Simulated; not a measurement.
**Al2Pd: equation of state with LDA**

Crystal: Al2Pd.

```
Pd Al
1.0
     0.00000    2.94954    2.94954
     2.94954    0.00000    2.94954
     2.94954    2.94954    0.00000
Pd Al
1 2
Direct
  0.00000 0.00000 0.00000
  0.75000 0.75000 0.75000
  0.25000 0.25000 0.25000
```

The cell comes from a database or a generator and needn't be the stable form of this composition.

- Program: an electronic-structure code
- Task: equation of state
- Functional: LDA
- Potentials or basis: built-in PAW
- Cutoff: 420 eV
- Density cutoff: 1680 eV
- k mesh: 8 × 8 × 8
- Occupations: fermi-dirac, width 0.05 eV
- Spin: no spin polarisation

```
Equilibrium volume                      : 16.59 Å³/atom
Bulk modulus                            : 126 GPa
Pressure derivative of the bulk modulus : 4.5
```

Energy against volume, from the lowest point:
| volume (Å³/atom) | energy (meV/atom) |
| --- | --- |
| 16.080 | 5.79 |
| 16.423 | 0.00 |
| 16.765 | 0.07 |
| 17.107 | 5.40 |
| 17.449 | 15.40 |
| 17.791 | 29.60 |
| 18.133 | 47.53 |

All runs of the series together: 4.8 s on 2 threads of Intel(R) Xeon(R) Platinum 8488C (Sapphire Rapids) (shared host).
